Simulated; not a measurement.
# SiNi: a trial structure relaxed, part 2 of 3

Aim: relax SiNi from this start, structure reported for this formula (Pnma, No. 62), and see where it ends.

DFT r2SCAN, scalar-relativistic, plane waves, PAW. The steps go on from the part before.

### Step 3. Relaxing cell and atoms

input.yaml reads:

```yaml
crystal:
  lattice:
    - [5.1731, 0.0, 0.0]
    - [0.0, 3.3381, 0.0]
    - [0.0, 0.0, 5.6049]
  atoms:
    - { symbol: Si, position: [0.32128, 0.75, 0.0825] }
    - { symbol: Si, position: [0.17872, 0.25, 0.5825] }
    - { symbol: Si, position: [0.82128, 0.75, 0.4175] }
    - { symbol: Si, position: [0.67872, 0.25, 0.9175] }
    - { symbol: Ni, position: [0.00779, 0.25, 0.18752] }
    - { symbol: Ni, position: [0.49221, 0.75, 0.68752] }
    - { symbol: Ni, position: [0.50779, 0.25, 0.31248] }
    - { symbol: Ni, position: [0.99221, 0.75, 0.81248] }
basis:
  ecutwfc: 500
kpoints:
  mp_grid: { grid: [8, 12, 8] }
hamiltonian:
  xc: r2scan
scf:
  occupations: { method: gaussian, width: 0.1 }
output:
  forces: true
  stress: true
  eigenvalues: true
relax:
  adjacent_minimum: "off"
  f_tol: 0.01
  max_steps: 80
  cell: { stress_tol: 0.05 }
```

Launch:

```sh
> dft run input.yaml --threads 1 --pin off --max-ram 3072MiB --backend cpu --events-out ev --progress --plain --runs-dir out
```

What it wrote:

```text
Warning: RAYON_NUM_THREADS=1 ignored (pool sized by the plan → 1); use --threads N
Engine: dft, x86_64-unknown-linux-gnu
Pseudopotentials: kind: paw
Pseudopotential: Si, paw, valence charge 4, recommended cutoff 500 eV (meta_gga), Si.paw
Pseudopotential: Ni, paw, valence charge 18, recommended cutoff 500 eV (meta_gga), Ni.paw
Functional definition: r2SCAN
  parameter k0 = 0.174
  parameter k1 = 0.065
  parameter a1 = 4.9479
  exchange = r2scan_x(k0 = k0, k1 = k1, a1 = a1)
  correlation = r2scan_c
Crystal: 8 atoms, lattice volume = 96.787 Å³
Basis set: ecut = 500 eV, 2451 PW (Γ), exchange–correlation on 160×100×180 points (64 copies of the dense FFT grid, shifted against one another)
Bands: 53, of which v1, the nominal top of the filled ones, is band 44 counted from 1 (43 counted from 0)
Symmetry: 8 space group operations
Space group: Pnma (ITA 62), of the structure as read, at distance tolerance 4.6e-5 Å
k-points: 175 of 768
Non-local potential: Si, projectors of the file, l = 0: 2, l = 1: 2, l = 2: 2
Non-local potential: Ni, projectors of the file, l = 0: 3, l = 1: 2, l = 2: 3, l = 3: 1
PAW form: soft (Blöchl's): semilocal exchange-correlation on the pseudo side does not see the compensation charge
PAW frozen core: Si, regenerated for the run's functional (the file was generated under x = pbe(κ = 0.804, μ = 0.2195149727645171), c = pbe(β = 0.06672455060314922))
PAW frozen core: Ni, regenerated for the run's functional (the file was generated under x = pbe(κ = 0.804, μ = 0.2195149727645171), c = pbe(β = 0.06672455060314922))
PAW one-centre angular grid: Si, 302 points (default); XC on 160 Gauss nodes
PAW one-centre angular grid: Ni, 590 points (default); XC on 160 Gauss nodes
Initial density: superposition of atomic densities (neutral atoms: chi_scale 0, normalization atom), corrected by the library's trained network
Initial wavefunctions: pseudopotential atomic-orbital guess
Functional: x = r2scan, c = r2scan; τ floored in thin density (d = 2e-4 eV/Å³)
SCF iter   1: F=—  HF=-25941.011957 eV  |F-HF|=—  |Δ(HF+E_count)|=         —  Δρ=2.91e-2  dr2=6.92e-1  dr2_τ=2.23e-1  ethr=1.77e-3  ⟨swp⟩=7.1  Hψ=37192  notcnv=0  defer=25
preconditioner: auto → Kerker (q_TF=auto, 2.685 Å⁻¹)  [metal: Δε(μ)=0.004 eV  Ē_g=7.554 eV  σ=0.100 eV  W_gap=0.02  n_scr=38 (ndim 8)  ℏωp=28.2 eV  f_vac=0.000  D(μ)=2.16/eV (n_scr^D=10)]
SCF iter   2: F=—  HF=-25941.280351 eV  |F-HF|=—  |Δ(HF+E_count)|=   2.68e-1  Δρ=2.52e-2  dr2=3.15e-1  dr2_τ=3.97e-3  ethr=7.86e-4  ⟨swp⟩=3.0  Hψ=17030  notcnv=0  defer=513
SCF iter   3: F=—  HF=-25941.224353 eV  |F-HF|=—  |Δ(HF+E_count)|=   5.60e-2  Δρ=7.11e-3  dr2=5.15e-2  dr2_τ=1.02e-4  ethr=3.58e-4  ⟨swp⟩=2.3  Hψ=13678  notcnv=0  defer=513
SCF iter   4: F=—  HF=-25941.217129 eV  |F-HF|=—  |Δ(HF+E_count)|=   7.22e-3  Δρ=2.20e-3  dr2=2.48e-3  dr2_τ=2.90e-5  ethr=5.86e-5  ⟨swp⟩=1.5  Hψ=11490  notcnv=0  defer=507
SCF iter   5: F=—  HF=-25941.217694 eV  |F-HF|=—  |Δ(HF+E_count)|=   5.65e-4  Δρ=1.14e-3  dr2=7.25e-4  dr2_τ=1.96e-5  ethr=2.82e-6  ⟨swp⟩=2.0  Hψ=15961  notcnv=0  defer=507
SCF iter   6: F=—  HF=-25941.217732 eV  |F-HF|=—  |Δ(HF+E_count)|=   3.79e-5  Δρ=7.00e-4  dr2=2.81e-4  dr2_τ=1.64e-6  ethr=8.24e-7  ⟨swp⟩=2.0  Hψ=13186  notcnv=0  defer=507
SCF iter   7: F=—  HF=-25941.217755 eV  |F-HF|=—  |Δ(HF+E_count)|=   2.29e-5  Δρ=2.84e-4  dr2=4.52e-5  dr2_τ=4.93e-7  ethr=3.19e-7  ⟨swp⟩=1.0  Hψ=8792  notcnv=0  defer=507
SCF iter   8: F=—  HF=-25941.217760 eV  |F-HF|=—  |Δ(HF+E_count)|=   5.56e-6  Δρ=7.63e-5  dr2=4.21e-6  dr2_τ=5.96e-8  ethr=5.14e-8  ⟨swp⟩=2.3  Hψ=14561  notcnv=0  defer=507
SCF iter   9: F=—  HF=-25941.217761 eV  |F-HF|=—  |Δ(HF+E_count)|=   6.02e-7  Δρ=2.68e-5  dr2=4.27e-7  dr2_τ=4.22e-9  ethr=4.79e-9  ⟨swp⟩=2.3  Hψ=14703  notcnv=0  defer=507
SCF iter  10: F=-25941.217761 eV  HF=-25941.217761 eV  |F-HF|=7.64e-10  |Δ(HF+E_count)|=   2.04e-8  Δρ=1.69e-6  dr2=3.21e-9  dr2_τ=3.98e-11  ethr=1.14e-10  ⟨swp⟩=10.7  Hψ=45054  notcnv=0
SCF 1 converged in 10 iterations: F = -25941.217761 eV  dr2 = 3.21e-9
relax step   1: F+E_penalty+E_count = -25941.21776094 eV  Δ(F+E_penalty+E_count) = +0.000e0 eV  max|allowed force component| = 1.275e-1 eV/Å  Δτ_max = 0.0000 Å  P = -3.219 GPa  Ω = 96.787 Å³  (10 SCF iters, dr2 threshold 1.00e-7 eV, accepted)
Crystal: 8 atoms, lattice volume = 95.865 Å³
Basis set: ecut = 500 eV, 2431 PW (Γ), exchange–correlation on 160×100×180 points (64 copies of the dense FFT grid, shifted against one another)
Initial density: handed on by an earlier stage of this run
Initial wavefunctions: those handed on with the density
iter 1 solved again at ethr=3.06e-6 eV; its pass at ethr=3.10e-3 eV (dr2=2.69e-3 eV) is discarded
SCF iter   1: F=—  HF=-25941.228885 eV  |F-HF|=—  |Δ(HF+E_count)|=         —  Δρ=2.01e-3  dr2=2.38e-3  dr2_τ=6.68e-3  ethr=3.06e-6  ⟨swp⟩=2.0  Hψ=42352  notcnv=0
preconditioner: auto → Kerker (q_TF=auto, 2.690 Å⁻¹)  [metal: Δε(μ)=0.016 eV  Ē_g=7.519 eV  σ=0.100 eV  W_gap=0.09  n_scr=34 (ndim 8)  ℏωp=28.4 eV  f_vac=0.000  D(μ)=2.03/eV (n_scr^D=10)]
SCF iter   2: F=—  HF=-25941.236899 eV  |F-HF|=—  |Δ(HF+E_count)|=   8.01e-3  Δρ=1.89e-3  dr2=2.17e-3  dr2_τ=1.77e-5  ethr=2.70e-6  ⟨swp⟩=2.0  Hψ=16985  notcnv=0
SCF iter   3: F=—  HF=-25941.236595 eV  |F-HF|=—  |Δ(HF+E_count)|=   3.04e-4  Δρ=5.71e-4  dr2=2.44e-4  dr2_τ=3.08e-6  ethr=2.47e-6  ⟨swp⟩=2.0  Hψ=12393  notcnv=0
SCF iter   4: F=—  HF=-25941.236605 eV  |F-HF|=—  |Δ(HF+E_count)|=   9.95e-6  Δρ=1.95e-4  dr2=4.37e-5  dr2_τ=8.74e-7  ethr=2.77e-7  ⟨swp⟩=2.2  Hψ=16981  notcnv=0
SCF iter   5: F=—  HF=-25941.236606 eV  |F-HF|=—  |Δ(HF+E_count)|=   5.64e-7  Δρ=1.00e-4  dr2=1.04e-5  dr2_τ=7.45e-8  ethr=4.97e-8  ⟨swp⟩=2.9  Hψ=14941  notcnv=0
SCF iter   6: F=—  HF=-25941.236606 eV  |F-HF|=—  |Δ(HF+E_count)|=   1.94e-7  Δρ=6.22e-5  dr2=1.91e-6  dr2_τ=9.48e-9  ethr=1.19e-8  ⟨swp⟩=2.1  Hψ=12720  notcnv=0
SCF iter   7: F=-25941.236606 eV  HF=-25941.236606 eV  |F-HF|=3.16e-7  |Δ(HF+E_count)|=   1.88e-7  Δρ=2.71e-5  dr2=3.70e-7  dr2_τ=8.14e-10  ethr=9.09e-10  ⟨swp⟩=6.5  Hψ=40484  notcnv=0
SCF 2 converged in 7 iterations: F = -25941.236606 eV  dr2 = 3.70e-7
relax step   2: F+E_penalty+E_count = -25941.23660580 eV  Δ(F+E_penalty+E_count) = -1.884e-2 eV  max|allowed force component| = 8.454e-2 eV/Å  Δτ_max = 0.0029 Å  P = -1.431 GPa  Ω = 95.865 Å³  energy of the carried Pulay correction = +5.718e-4 eV  (7 SCF iters, dr2 threshold 8.00e-7 eV, accepted)
Crystal: 8 atoms, lattice volume = 95.094 Å³
Basis set: ecut = 500 eV, 2383 PW (Γ), exchange–correlation on 160×100×180 points (64 copies of the dense FFT grid, shifted against one another)
iter 1 solved again at ethr=4.94e-6 eV; its pass at ethr=3.10e-3 eV (dr2=4.34e-3 eV) is discarded
SCF iter   1: F=—  HF=-25941.229674 eV  |F-HF|=—  |Δ(HF+E_count)|=         —  Δρ=2.39e-3  dr2=4.01e-3  dr2_τ=1.53e-2  ethr=4.94e-6  ⟨swp⟩=3.0  Hψ=46646  notcnv=0
preconditioner: auto → Kerker (q_TF=auto, 2.693 Å⁻¹)  [metal: Δε(μ)=0.031 eV  Ē_g=7.585 eV  σ=0.100 eV  W_gap=0.17  n_scr=34 (ndim 8)  ℏωp=28.5 eV  f_vac=0.000  D(μ)=1.67/eV (n_scr^D=8)]
SCF iter   2: F=—  HF=-25941.243693 eV  |F-HF|=—  |Δ(HF+E_count)|=   1.40e-2  Δρ=1.90e-3  dr2=2.16e-3  dr2_τ=2.75e-5  ethr=4.56e-6  ⟨swp⟩=2.0  Hψ=17003  notcnv=0
SCF iter   3: F=—  HF=-25941.243491 eV  |F-HF|=—  |Δ(HF+E_count)|=   2.03e-4  Δρ=1.04e-3  dr2=7.21e-4  dr2_τ=7.22e-6  ethr=2.45e-6  ⟨swp⟩=2.0  Hψ=12815  notcnv=0
SCF iter   4: F=—  HF=-25941.243485 eV  |F-HF|=—  |Δ(HF+E_count)|=   6.03e-6  Δρ=4.27e-4  dr2=1.77e-4  dr2_τ=2.05e-6  ethr=8.19e-7  ⟨swp⟩=1.0  Hψ=9528  notcnv=0
SCF iter   5: F=—  HF=-25941.243478 eV  |F-HF|=—  |Δ(HF+E_count)|=   6.76e-6  Δρ=1.64e-4  dr2=2.88e-5  dr2_τ=1.36e-7  ethr=2.01e-7  ⟨swp⟩=2.6  Hψ=16957  notcnv=0
SCF iter   6: F=—  HF=-25941.243475 eV  |F-HF|=—  |Δ(HF+E_count)|=   2.48e-6  Δρ=4.84e-5  dr2=1.90e-6  dr2_τ=2.48e-8  ethr=3.28e-8  ⟨swp⟩=2.1  Hψ=13800  notcnv=0
SCF iter   7: F=—  HF=-25941.243476 eV  |F-HF|=—  |Δ(HF+E_count)|=   2.19e-7  Δρ=3.87e-5  dr2=8.78e-7  dr2_τ=2.64e-9  ethr=9.09e-10  ⟨swp⟩=7.2  Hψ=41694  notcnv=0
SCF iter   8: F=-25941.243475 eV  HF=-25941.243475 eV  |F-HF|=3.34e-8  |Δ(HF+E_count)|=   2.63e-8  Δρ=8.99e-6  dr2=5.95e-8  dr2_τ=3.45e-10  ethr=9.09e-10  ⟨swp⟩=5.4  Hψ=39332  notcnv=0
SCF 3 converged in 8 iterations: F = -25941.243475 eV  dr2 = 5.95e-8
relax step   3: F+E_penalty+E_count = -25941.24347547 eV  Δ(F+E_penalty+E_count) = -6.870e-3 eV  max|allowed force component| = 2.203e-2 eV/Å  Δτ_max = 0.0068 Å  P = +0.230 GPa  Ω = 95.094 Å³  energy of the carried Pulay correction = +1.053e-3 eV  (8 SCF iters, dr2 threshold 8.00e-7 eV, accepted)
[... 9 lines left out ...]
relax step   4: F+E_penalty+E_count = -25941.24373066 eV  Δ(F+E_penalty+E_count) = -2.552e-4 eV  max|allowed force component| = 8.439e-3 eV/Å  Δτ_max = 0.0019 Å  P = +0.056 GPa  Ω = 95.167 Å³  energy of the carried Pulay correction = +1.008e-3 eV  (5 SCF iters, dr2 threshold 5.81e-7 eV, accepted)
[... 11 lines left out ...]
relax step   5: F+E_penalty+E_count = -25941.24370799 eV  Δ(F+E_penalty+E_count) = +2.267e-5 eV  max|allowed force component| = 1.370e-2 eV/Å  Δτ_max = 0.0034 Å  P = +0.006 GPa  Ω = 95.178 Å³  energy of the carried Pulay correction = +1.001e-3 eV  (6 SCF iters, dr2 threshold 4.13e-8 eV, rejected (line search))
[... 13 lines left out ...]
relax step   6: F+E_penalty+E_count = -25941.24376532 eV  Δ(F+E_penalty+E_count) = -3.465e-5 eV  max|allowed force component| = 1.149e-3 eV/Å  Δτ_max = 0.0011 Å  P = +0.007 GPa  Ω = 95.190 Å³  energy of the carried Pulay correction = +9.936e-4 eV  (9 SCF iters, accepted)
Initial wavefunctions: pseudopotential atomic-orbital guess (no wavefunctions were taken with the density)
iter 1 solved again at ethr=5.54e-7 eV; its pass at ethr=3.10e-3 eV (dr2=4.88e-4 eV) is discarded
SCF iter   1: F=—  HF=-25941.242874 eV  |F-HF|=—  |Δ(HF+E_count)|=         —  Δρ=5.08e-5  dr2=5.26e-7  dr2_τ=9.45e-7  ethr=5.54e-7  ⟨swp⟩=3.0  Hψ=60767  notcnv=0
eigensolver tolerance schedule: the retry pair's looser diagonalisation over-reported the residual by 926.62 of it (diagonalisation noise at 0.20 of the residual, at the tolerance the schedule requests for it); recorded, not acted on — ethr = c·dr2/N_el stays at c = 1.0e-1
preconditioner: auto → Kerker (q_TF=auto, 2.693 Å⁻¹)  [metal: Δε(μ)=0.032 eV  Ē_g=7.575 eV  σ=0.100 eV  W_gap=0.18  n_scr=34 (ndim 8)  ℏωp=28.5 eV  f_vac=0.000  D(μ)=1.66/eV (n_scr^D=8)]
SCF iter   2: F=—  HF=-25941.242874 eV  |F-HF|=—  |Δ(HF+E_count)|=   5.75e-7  Δρ=8.60e-5  dr2=4.24e-6  dr2_τ=9.25e-8  ethr=5.97e-10  ⟨swp⟩=3.0  Hψ=21242  notcnv=0
SCF iter   3: F=—  HF=-25941.242875 eV  |F-HF|=—  |Δ(HF+E_count)|=   3.92e-7  Δρ=4.17e-5  dr2=8.25e-7  dr2_τ=4.77e-8  ethr=5.97e-10  ⟨swp⟩=2.0  Hψ=16994  notcnv=0
SCF iter   4: F=—  HF=-25941.242874 eV  |F-HF|=—  |Δ(HF+E_count)|=   1.28e-7  Δρ=6.88e-6  dr2=1.39e-8  dr2_τ=4.63e-10  ethr=5.97e-10  ⟨swp⟩=2.0  Hψ=16221  notcnv=0
SCF iter   5: F=—  HF=-25941.242875 eV  |F-HF|=—  |Δ(HF+E_count)|=   4.19e-8  Δρ=4.21e-6  dr2=1.00e-8  dr2_τ=3.15e-10  ethr=1.58e-11  ⟨swp⟩=2.0  Hψ=16982  notcnv=0
SCF iter   6: F=—  HF=-25941.242875 eV  |F-HF|=—  |Δ(HF+E_count)|=   1.03e-9  Δρ=4.73e-7  dr2=8.52e-11  dr2_τ=1.01e-11  ethr=1.14e-11  ⟨swp⟩=2.4  Hψ=12951  notcnv=0
SCF iter   7: F=-25941.242875 eV  HF=-25941.242875 eV  |F-HF|=3.64e-12  |Δ(HF+E_count)|=  1.24e-10  Δρ=9.79e-8  dr2=6.43e-12  dr2_τ=1.58e-13  ethr=1.00e-12  ⟨swp⟩=5.4  Hψ=37216  notcnv=0
SCF 7 converged in 7 iterations: F = -25941.242875 eV  dr2 = 6.43e-12
relax step   7: F+E_penalty+E_count = -25941.24287453 eV  Δ(F+E_penalty+E_count) = +8.908e-4 eV  max|allowed force component| = 1.170e-3 eV/Å  Δτ_max = 0.0000 Å  P = -0.002 GPa  Ω = 95.190 Å³  stress off target by 3.27e-2 GPa  SCF on the basis re-selected at this cell (its energy is not comparable with the rows above)  (7 SCF iters)
basis re-selected at this cell: Δ(F+E_penalty+E_count) = +8.908e-4 eV, ΔP = -0.009 GPa vs the last step (what re-selecting the basis moved, of the pressure what is left beyond the Pulay correction that the steps carried, after the strain that the cell walked since its last selection, with what the two solves' SCF thresholds leave and, on support functions, any second-order correction that the steps lacked; it is no measure of the basis error at this ecutwfc). This SCF's stress stands 3.27e-2 GPa from its target on what of the cell is left free (relax.cell.stress_tol is 5.00e-2 GPa) and its largest allowed force component is 1.17e-3 eV/Å (relax.f_tol is 1.00e-2 eV/Å): within both
SCF converged after 7 iterations
Free energy (F): -25941.242875 eV
Harris-Foulkes:  -25941.242875 eV  (|F-HF|=3.64e-12)
Internal energy: -25941.234589 eV  (E = F + TS)
E sigma→0 (E₀):  -25941.238732 eV
Entropy (-TS):   -0.008286 eV (-1.036 meV/atom)
Fermi energy:    14.973154 eV
--- Per-component energies (eV) ---
  E_band       = -1382.385699
  E_kinetic    = 1312.826292
  E_local      = -17777.423952  (includes V_loc(G=0)·N_el)
  E_nonlocal   = 2650.593035
  E_hartree    = 7660.754350
  E_xc         = -531.288233
  E_vxc        = -684.482192  (∫ρ·V_xc dr)
  E_paw        = -8652.954166  (= ΣΔE_a)
  E_vpaw       = -2250.395963  (= ΣTr[D̂ρ^β])
  E_aug_tail   = 0.000983  (compensation charges beyond the density's cutoff)
  E_vtau       = 44.987195  (kinetic-family band-sum trace: ∫τ·v_τ [+ j·A + Jᵃ·Aᵃ] dr)
  E_ewald      = -10602.236891
  E_core_change = -1.506006  (= ΣΔE_core)
  E_smearing   = -0.008286  (= −TS)
  E_closure    = -0.000000  (closes the sum)
  Σ components = -25941.242875   (vs F -25941.242875, Δ=0.00e0)
--- Forces (eV/Å), atoms counted from 1 ---
  atom   1  Si    -0.00085612     0.00000000     0.00117002
  atom   2  Si     0.00085612    -0.00000000     0.00117002
  atom   3  Si    -0.00085612     0.00000000    -0.00117002
  atom   4  Si     0.00085612    -0.00000000    -0.00117002
  atom   5  Ni     0.00080419     0.00000000     0.00033398
  atom   6  Ni    -0.00080419     0.00000000     0.00033398
  atom   7  Ni     0.00080419    -0.00000000    -0.00033398
  atom   8  Ni    -0.00080419    -0.00000000    -0.00033398
  max |Σ_I F_I| component: 6.94e-18 eV/Å
--- Stress (GPa, compression-positive) ---
       -0.032720      -0.000000      -0.000000
       -0.000000       0.020809      -0.000000
       -0.000000      -0.000000       0.004905
  P = ⅓ Tr σ = -0.0023 GPa (-0.023 kbar)
--- Band table (eV; the first three rows and the last of 175) ---
  k-point 0: bands = ["-92.7054", "-92.7015", "-92.6999", "-92.6960", "-51.6918", "-51.6869", "-51.6669", "-51.6582", "-51.6301", "-51.6300", "-51.6100", "-51.6037", "-51.5930", "-51.5867", "-51.5750", "-51.5710", "1.1075", "4.7090", "6.0359", "6.7732", "7.9788", "8.5381", "10.2540", "10.6786", "10.7393", "10.7740", "10.7984", "10.9054", "11.0866", "11.4155", "11.6124", "11.7085", "11.9186", "12.1057", "12.4026", "12.4478", "12.5555", "12.6277", "12.7178", "12.8841", "12.9148", "13.6024", "13.7262", "13.9480", "15.6523", "16.4609", "18.4445", "18.9845", "19.3276", "19.8918", "20.1370", "21.4101", "21.8044"]
  k-point 1: bands = ["-92.7053", "-92.7019", "-92.6995", "-92.6961", "-51.6916", "-51.6871", "-51.6666", "-51.6585", "-51.6301", "-51.6300", "-51.6098", "-51.6041", "-51.5927", "-51.5869", "-51.5749", "-51.5712", "1.1836", "4.3278", "6.3027", "6.8081", "7.9522", "8.7582", "10.0296", "10.6238", "10.6991", "10.7053", "10.7575", "11.0523", "11.0877", "11.4490", "11.6111", "11.6747", "12.0395", "12.0967", "12.3661", "12.4379", "12.4953", "12.5931", "12.6077", "12.8773", "13.0648", "13.6333", "13.8908", "13.9487", "15.7801", "16.6775", "18.0704", "19.2479", "19.3668", "19.4545", "19.8892", "21.4115", "21.8978"]
  k-point 2: bands = ["-92.7050", "-92.7026", "-92.6988", "-92.6964", "-51.6911", "-51.6876", "-51.6657", "-51.6595", "-51.6301", "-51.6301", "-51.6093", "-51.6050", "-51.5917", "-51.5874", "-51.5744", "-51.5716", "1.4104", "3.6264", "6.7367", "6.9082", "7.8590", "9.3086", "9.4038", "10.4849", "10.6716", "10.7784", "10.8074", "11.0964", "11.2317", "11.5447", "11.5975", "11.6526", "11.9918", "12.1384", "12.2519", "12.2742", "12.3356", "12.6223", "12.7108", "12.8511", "13.3182", "13.3952", "14.0102", "14.4561", "15.9584", "17.2293", "17.3855", "18.6104", "19.4890", "19.6407", "19.7210", "21.4004", "22.0457"]
  k-point 174: bands = ["-92.7006", "-92.7006", "-92.7006", "-92.7006", "-51.6779", "-51.6779", "-51.6779", "-51.6779", "-51.6038", "-51.6038", "-51.6038", "-51.6038", "-51.5973", "-51.5973", "-51.5973", "-51.5973", "5.8143", "5.8143", "5.8143", "5.8143", "7.9865", "7.9865", "7.9865", "7.9865", "10.9901", "10.9901", "10.9901", "10.9901", "11.4678", "11.4678", "11.4678", "11.4678", "12.1842", "12.1842", "12.1842", "12.1842", "12.5990", "12.5990", "12.5990", "12.5990", "12.8990", "12.8990", "12.8990", "12.8990", "17.6315", "17.6315", "17.6315", "17.6315", "18.7812", "18.7812", "18.7812", "18.7812", "21.4130"]
--- Relaxed structure (6 steps of the walk, 5 accepted, 1 SCFs on fresh bases) ---
  F+E_penalty+E_count = -25941.24287453 eV   max|allowed force component| = 1.170e-3 eV/Å   (the final SCF, on the basis selected at the relaxed cell)
  cell:  # Å, volume = 95.1897 Å³
    - [5.095157439873419, 9.493580887902479e-34, 6.181056649136583e-18]
    - [8.576430246210235e-34, 3.3548870806621554, 7.001167547926722e-34]
    - [6.696991052317883e-18, 1.1755442913446117e-33, 5.568706180224297]
  atoms:
    - { symbol: Si, position: [0.32124671712069286, 0.7500000000000001, 0.08397242087003133] }
    - { symbol: Si, position: [0.1787532828793072, 0.25000000000000006, 0.5839724208700313] }
    - { symbol: Si, position: [0.821246717120693, 0.7500000000000001, 0.41602757912996874] }
    - { symbol: Si, position: [0.6787532828793073, 0.25000000000000006, 0.9160275791299686] }
    - { symbol: Ni, position: [0.007739443599582879, 0.25000000000000006, 0.1891701579590276] }
    - { symbol: Ni, position: [0.49226055640041716, 0.7500000000000001, 0.6891701579590277] }
    - { symbol: Ni, position: [0.5077394435995829, 0.25000000000000006, 0.3108298420409724] }
    - { symbol: Ni, position: [0.9922605564004173, 0.7500000000000001, 0.8108298420409726] }
```

Run time: 13 min. Hardware: 1 thread of Intel Xeon Platinum 8259CL at 2.50GHz (Skylake/Cascade Lake), shared host; peak memory 1.2 GiB.

The steps of the relaxation:

```csv
step,energy from step 1 (eV/cell),largest force component (eV/Å),pressure (GPa),volume (Å³)
1,0.0000,0.1275,-3.22,96.79
2,-0.0188,0.0845,-1.43,95.86
3,-0.0257,0.0220,0.23,95.09
4,-0.0260,0.0084,0.06,95.17
5,-0.0259,0.0137,0.01,95.18
6,-0.0260,0.0011,0.01,95.19
7,-0.0251,0.0012,0.00,95.19
```

Step 1 is the start. Step 7 repeats the geometry before it on a plane-wave basis chosen anew for that cell, so its energy need not be comparable with the rows above. Step 5 was tried and not accepted.

|  | before | after | change |
| --- | --- | --- | --- |
| a (Å) | 5.173 | 5.095 | -1.5 % |
| b (Å) | 3.338 | 3.355 | +0.5 % |
| c (Å) | 5.605 | 5.569 | -0.6 % |
| volume (Å³/atom) | 12.10 | 11.90 | -1.7 % |
| shortest distance (Å) | 2.278 | 2.263 | -0.6 % |
| space group (0.01 Å) | Pnma | Pnma | same |

Forces and stress were held to the start's 8 operations: a distortion of lower symmetry was not tested.

(Continued in part 3 of 3.)
